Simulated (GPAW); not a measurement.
# CoIr (R-3m) in GPAW: reference runs

How does CoIr come out in PBEsol? The cell is run as given.

Program: GPAW 26.7.0. These are calculated values, not measurements. Logs are shortened: lines on timing, memory, paths and dates and some standing lists are left out, and cuts for length are marked. The log counts tension as positive stress, the text compression.

## (1) Starting point

It takes space group R-3m (No. 166, trigonal). The conventional cell has a = 2.648 Å, b = 2.648 Å, c = 12.494 Å, α = 90.00°, β = 90.00°, γ = 120.00°. Ir (site symmetry -3m) is surrounded by 6 Co at 2.58 Å and 6 Ir at 2.65 Å. Co (site symmetry -3m) is surrounded by 6 Ir at 2.58 Å and 6 Co at 2.65 Å.

The cell comes from a database or a generator and needn't be the stable form of this composition.

## (2) Single point, PBEsol, collinear spin, ferromagnetic start

The input, run.py:

```python
from ase import Atoms
from ase.dft.bandgap import bandgap
from ase.io import write
from ase.units import Bohr, GPa
from gpaw import GPAW, PW, setup_paths
from gpaw.elf import elf_from_dft_calculation

setup_paths.insert(0, '.')

atoms = Atoms(['Ir', 'Co'],
              cell=[[1.3242119532, 0.7645341276, 4.1647751762],
                    [-1.3242119532, 0.7645341276, 4.1647751762],
                    [0.0, -1.5290682553, 4.1647751762]],
              scaled_positions=[[0.5, 0.5, 0.5],
                                [0.0, 0.0, 0.0]],
              pbc=True)
atoms.set_initial_magnetic_moments([0.6, 2.0])

calc = GPAW(mode=PW(600),
            xc='PBEsol',
            kpts={'size': (12, 12, 12), 'gamma': True},
            occupations={'name': 'fermi-dirac', 'width': 0.05},
            nbands=24,
            convergence={'density': 1e-05, 'energy': 1e-05},
            maxiter=150,
            txt='gpaw.txt')
atoms.calc = calc
energy = atoms.get_potential_energy()
forces = atoms.get_forces()
stress = atoms.get_stress()
calc.write('gs.gpw')
write('result.traj', atoms)
print(f'Energy: {energy:.6f} eV')
print('Forces (eV/A):')
print(forces.round(4))
print('Stress (GPa):', (stress / GPa).round(3))
print('Moments:', calc.get_magnetic_moments().round(3))
print('Fermi level:', round(calc.get_fermi_level(), 4), 'eV')
print(f'Gap: {bandgap(calc)[0]:.4f} eV, direct: {bandgap(calc, direct=True)[0]:.4f} eV')

# fields on the real-space grid
write('density.cube', atoms, data=calc.get_pseudo_density() * Bohr**3)
write('potential.cube', atoms, data=calc.get_electrostatic_potential())
write('spin.cube', atoms, data=(calc.get_pseudo_density(spin=0) - calc.get_pseudo_density(spin=1)) * Bohr**3)
write('elf.cube', atoms, data=elf_from_dft_calculation(calc).data)
```

Potentials or basis: PAW data sets generated in the run's folder for this functional, pw.

The run is started by

```
$ gpaw-setup -f PBEsol Co Ir
$ OMP_NUM_THREADS=1 python run.py
```

gpaw.txt:

```text
__  _  _
 | _ |_)|_||  |
 |__||  | ||/\| - 26.7.0

Input parameters:
  mode=PW(ecut=600.0),
  convergence={'density': 1e-05, 'energy': 1e-05},
  kpts=MonkhorstPack(size=(12, 12, 12), gamma=True),
  maxiter=150,
  nbands=24,
  occupations=Occupations(name='fermi-dirac', width=0.05),
  xc=XC(name='PBEsol')

Diagonalizing LCAO Hamiltonian
Converting LCAO to pw mode

       Ir

       Co

Atoms  # Å, Bohr magnetons
|   | symbol |        x |         y |        z |    initial magnetic moments |
|---|--------|----------|-----------|----------|-----------------------------|
| 0 |     Ir | 0.000000 | -0.000000 | 6.247163 | ( 0.0000,  0.0000,  0.6000) |
| 1 |     Co | 0.000000 |  0.000000 | 0.000000 | ( 0.0000,  0.0000,  2.0000) |

Unit cell  # Å
| periodic |         x |         y |        z |  lengths |    angles |
|----------|-----------|-----------|----------|----------|-----------|
|      yes |  1.324212 |  0.764534 | 4.164775 | 4.436598 | 34.732018 |
|      yes | -1.324212 |  0.764534 | 4.164775 | 4.436598 | 34.732018 |
|      yes |  0.000000 | -1.529068 | 4.164775 | 4.436598 | 34.732018 |

Number of symmetries: 12
Symmetry operations  # r_c * U_cc + t_c -> r_c
|    | kind |            matrix            |
|----|------|------------------------------|
|  0 |  E   |  1, 0, 0,  0, 1, 0,  0, 0, 1 |
|  1 |  σ   |  1, 0, 0,  0, 0, 1,  0, 1, 0 |
|  2 |  σ   |  0, 1, 0,  1, 0, 0,  0, 0, 1 |
|  3 |  C3  |  0, 1, 0,  0, 0, 1,  1, 0, 0 |
|  4 |  C3  |  0, 0, 1,  1, 0, 0,  0, 1, 0 |
|  5 |  σ   |  0, 0, 1,  0, 1, 0,  1, 0, 0 |
|  6 |  C2  |  0, 0,-1,  0,-1, 0, -1, 0, 0 |
|  7 |  S6  |  0, 0,-1, -1, 0, 0,  0,-1, 0 |
|  8 |  S6  |  0,-1, 0,  0, 0,-1, -1, 0, 0 |
|  9 |  C2  |  0,-1, 0, -1, 0, 0,  0, 0,-1 |
| 10 |  C2  | -1, 0, 0,  0, 0,-1,  0,-1, 0 |
| 11 |  i   | -1, 0, 0,  0,-1, 0,  0, 0,-1 |

BZ-sampling:
  Number of BZ points: 1728
  Number of IBZ points: 189

  Monkhorst-Pack size: [12, 12, 12]
  Monkhorst-Pack shift: [0.041666666666666664, 0.041666666666666664, 0.041666666666666664]

K-points  # in reciprocal-cell coordinates
|     |                                coordinates |     weight |
|-----|--------------------------------------------|------------|
|   0 | ( -0.00000000,  -0.00000000,  -0.00000000) | 0.00057870 |
|   1 | (  0.08333333,  -0.00000000,  -0.08333333) | 0.00347222 |
|   2 | (  0.08333333,  -0.00000000,  -0.00000000) | 0.00347222 |
|   3 | (  0.08333333,   0.08333333,  -0.08333333) | 0.00347222 |
|   4 | (  0.08333333,   0.08333333,  -0.00000000) | 0.00347222 |
|   5 | (  0.08333333,   0.08333333,   0.08333333) | 0.00115741 |
|   6 | (  0.16666667,  -0.08333333,  -0.08333333) | 0.00347222 |
|   7 | (  0.16666667,  -0.00000000,  -0.16666667) | 0.00347222 |
|   8 | (  0.16666667,  -0.00000000,  -0.08333333) | 0.00694444 |
|   9 | (  0.16666667,  -0.00000000,  -0.00000000) | 0.00347222 |
| ... |                                            |            |
| 188 | (  0.50000000,   0.50000000,   0.50000000) | 0.00057870 |

Plane wave coefficients: 858
Cutoff: 600.0 eV

Spin-components: 2 (collinear spins)
Bands:           24
Projectors:      12
Spin-degeneracy: 1
Datatype:        complex128

Parallelization:
  kpt:    1
  domain: 1
  band:   1

Density:
  Valence electrons: 24.0
  Components: 2
  Grid points: [27 27 27]
  Charge: 0.0  # |e|

Potential:
  Grid points: [27 27 27]

species:
  Ir:
    name:    Iridium
    Z:       77.0
    valence: 15
    core:    62
    charge:  0.0  # [|e|]
    compensation charges:
      type: gauss
      rc: 0.40  # [Å]
      lmax: 2
    cutoffs:
      filter: 2.40  # [Å]
      core: 2.36  # [Å]
    projectors
    | kind |    occ | energy [eV] | rcut [Å] |
    |------|--------|-------------|----------|
    |   6s |  2.000 |      -6.350 |    1.296 |
    |   5p |  6.000 |     -54.763 |    1.328 |
    |   6p |  0.000 |      -1.184 |    1.328 |
    |   5d |  7.000 |      -7.197 |    1.286 |
    |    s |        |      20.861 |    1.296 |
    |    d |        |      20.014 |    1.286 |

    Using partial waves for Ir as LCAO basis

  Co:
    name:    Cobalt
    Z:       27.0
    valence: 9
    core:    18
    charge:  0.0  # [|e|]
    compensation charges:
      type: gauss
      rc: 0.32  # [Å]
      lmax: 2
    cutoffs:
      filter: 1.87  # [Å]
      core: 2.55  # [Å]
    projectors
    | kind |    occ | energy [eV] | rcut [Å] |
    |------|--------|-------------|----------|
    |   4s |  2.000 |      -5.488 |    1.005 |
    |   4p |  0.000 |      -1.248 |    1.058 |
    |   3d |  7.000 |      -8.230 |    1.005 |
    |    s |        |      21.723 |    1.005 |
    |    p |        |      25.963 |    1.058 |
    |    d |        |      18.981 |    1.005 |

    Using partial waves for Co as LCAO basis

Reference energy: -522216.742313  # eV

eigensolver:
  PPCG
  Converge bands: occupied
  niter=2

density mixing:
  MSR1-Mixer
  Pratt-step length: 0.05
  Maximum mixing coefficient: 0.75
  Old densities: 10
  SVD Regularization: 0.005
  Good broyden scale: 1.0
  Trust region scale: 1.0
  Backstep threshold: 4.0
  History deletion threshold: 6.0
  Fourier metric: weight=20.0, sigma=0.015

occupation numbers:
  Fermi-Dirac:
    width: 0.0500  # eV

poisson solver:
  ecut: 4800.0  # eV

xc functional:
  name: PBEsol with 2 nearest neighbor stencil

convergence criteria:
- Maximum integral of absolute [dens]ity change: 1e-05 electrons / valence electron
- Maximum [total energy] change in last 3 cyles: 1e-05 eV / valence electron
- Maximum integral of absolute [eigenst]ate change: 4e-08 eV^2 / valence electron
maximum number of iterations: 150

SCF iterations
|iter     | |      energy | eigst |  dens |  magmom |
|---------|-|-------------|-------|-------|---------|
|iter:   1| |  -19.762416 | +0.23 |       |  +2.6027|
|iter:   2| |  -19.260856 | -2.14 | -0.88 |  +2.5388|
|iter:   3| |  -19.191880 | -3.38 | -1.17 |  +2.4738|
|iter:   4| |  -19.147815 | -2.83 | -1.29 |  +2.3153|
|iter:   5| |  -19.163575 | -3.48 | -1.49 |  +2.1928|
|iter:   6| |  -19.192491 | -3.17 | -1.61 |  +1.9850|
|iter:   7| |  -19.205700 | -3.30 | -1.87 |  +1.7735|
|iter:   8| |  -19.207731 | -3.97 | -2.25 |  +1.6096|
|iter:   9| |  -19.207960 | -5.14 | -2.43 |  +1.5779|
|iter:  10| |  -19.208450 | -4.83 | -2.72 |  +1.5257|
|iter:  11| |  -19.208435 | -5.54 | -2.75 |  +1.5379|
|iter:  12| |  -19.208438c| -6.40 | -3.33 |  +1.5381|
|iter:  13| |  -19.208435c| -7.23 | -3.81 |  +1.5423|
|iter:  14| |  -19.208434c| -8.33c| -4.35 |  +1.5431|
|iter:  15| |  -19.208434c| -8.16c| -4.64 |  +1.5430|
|iter:  16| |  -19.208434c| -8.92c| -5.28c|  +1.5429|

Converged in 16 steps
Energy contributions relative to reference atoms: (reference = -522216.742313)

Energy contributions:
  Kinetic:          10.935969
  Coulomb:          -9.304673
  Zero:             -0.286897
  External:          0.000000
  Xc:              -20.541682
  Entropy:          -0.022301
  Spinorbit:         0.000000
  ----------------------------
  Free energy:     -19.219584
  Extrapolated:    -19.208434

dipole moment: (-0.000000, 0.000000, -33.780625)  # |e|*Ang

Total magnetic moment: (0.000000, 0.000000, 1.542931)

Local magnetic moments
|        x |        y |        z |
|----------|----------|----------|
| 0.000000 | 0.000000 | 0.164517 |  # Ir   0
| 0.000000 | 0.000000 | 1.407286 |  # Co   1

Fermi level: 12.588
Eigenvalues  # (at kpt = [-0.000, -0.000, -0.000])
| band index |      eig [eV] | occ [0-1] |      eig [eV] | occ [0-1] |
|------------|---------------|-----------|---------------|-----------|
|          0 |       -36.956 |     1.000 |       -36.819 |     1.000 |
|        ... |               |           |               |           |
|          5 |         8.885 |     1.000 |         9.107 |     1.000 |
|          6 |         8.885 |     1.000 |         9.107 |     1.000 |
|          7 |         9.830 |     1.000 |        10.804 |     1.000 |
|          8 |         9.830 |     1.000 |        10.804 |     1.000 |
|          9 |         9.950 |     1.000 |        11.133 |     1.000 |
|         10 |        11.282 |     1.000 |        12.466 |     0.920 |
[... 8 lines left out ...]
|         19 |        32.753 |     0.000 |        32.964 |     0.000 |
|         20 |        36.302 |     0.000 |        36.282 |     0.000 |
|        ... |               |           |               |           |
|         23 |        38.512 |     0.000 |        38.829 |     0.000 |

No gap
No difference between direct/indirect transitions

Forces  # eV/Ang
|       x |        y |        z |
|---------|----------|----------|
| 0.00000 |  0.00000 | -0.00000 |  # Ir   0
| 0.00000 | -0.00000 | -0.00000 |  # Co   1

Stress tensor  # eV/Ang^3
|         x |        y |        z |
|-----------|----------|----------|
|  0.037360 | 0.000000 | 0.000000 |
| -0.000000 | 0.037360 | 0.000000 |
|  0.000000 | 0.000000 | 0.030871 |

# Writing to gs.gpw (mode='')
```

It took 7.6 min on 1 thread of Arm Neoverse V2, shared host; peak memory 0.34 GiB.

Results:

| Property | Result |
| --- | --- |
| Free energy | -19.2196 eV |
| Pressure | -5.6 GPa |
| Band gap on the k mesh | none (metal or under the smearing width) |
| Net moment | 1.54 μB per cell |
| Site moments | Ir +0.16; Co +1.41 μB |

Levels at points of the mesh, in eV from the Fermi level:
Spin up:
| k point | band 9 | band 10 | band 11 | band 12 | band 13 | band 14 | band 15 | band 16 | band 17 | band 18 |
| --- | --- | --- | --- | --- | --- | --- | --- | --- | --- | --- |
| (0.00, 0.00, 0.00) | -2.76 | -2.64 | -1.31 | -1.31 | -0.11 | 0.53 | 0.53 | 7.59 | 15.09 | 18.54 |
| (0.50, 0.00, 0.00) | -2.67 | -1.85 | -1.53 | -0.85 | 1.68 | 1.89 | 4.67 | 7.53 | 10.22 | 12.77 |
| (0.50, 0.50, 0.00) | -0.86 | -0.60 | -0.46 | 0.39 | 0.79 | 1.72 | 2.13 | 7.07 | 10.57 | 12.39 |
| (0.50, 0.50, 0.50) | -2.91 | -2.31 | -2.31 | -1.53 | -1.53 | -0.41 | -0.41 | 13.22 | 15.68 | 17.27 |
Spin down:
| k point | band 8 | band 9 | band 10 | band 11 | band 12 | band 13 | band 14 | band 15 |
| --- | --- | --- | --- | --- | --- | --- | --- | --- |
| (0.00, 0.00, 0.00) | -1.78 | -1.78 | -1.45 | -0.12 | -0.12 | -0.08 | 1.20 | 1.20 |
| (0.50, 0.00, 0.00) | -2.45 | -1.47 | -1.40 | -0.59 | 0.78 | 1.80 | 2.83 | 4.78 |
| (0.50, 0.50, 0.00) | -1.49 | -0.57 | 0.76 | 0.98 | 1.19 | 1.56 | 1.89 | 2.18 |
| (0.50, 0.50, 0.50) | -3.25 | -1.64 | -0.87 | -0.87 | -0.27 | -0.27 | -0.21 | -0.21 |

Caveat: the program warned that so skewed a cell can give wrong results.
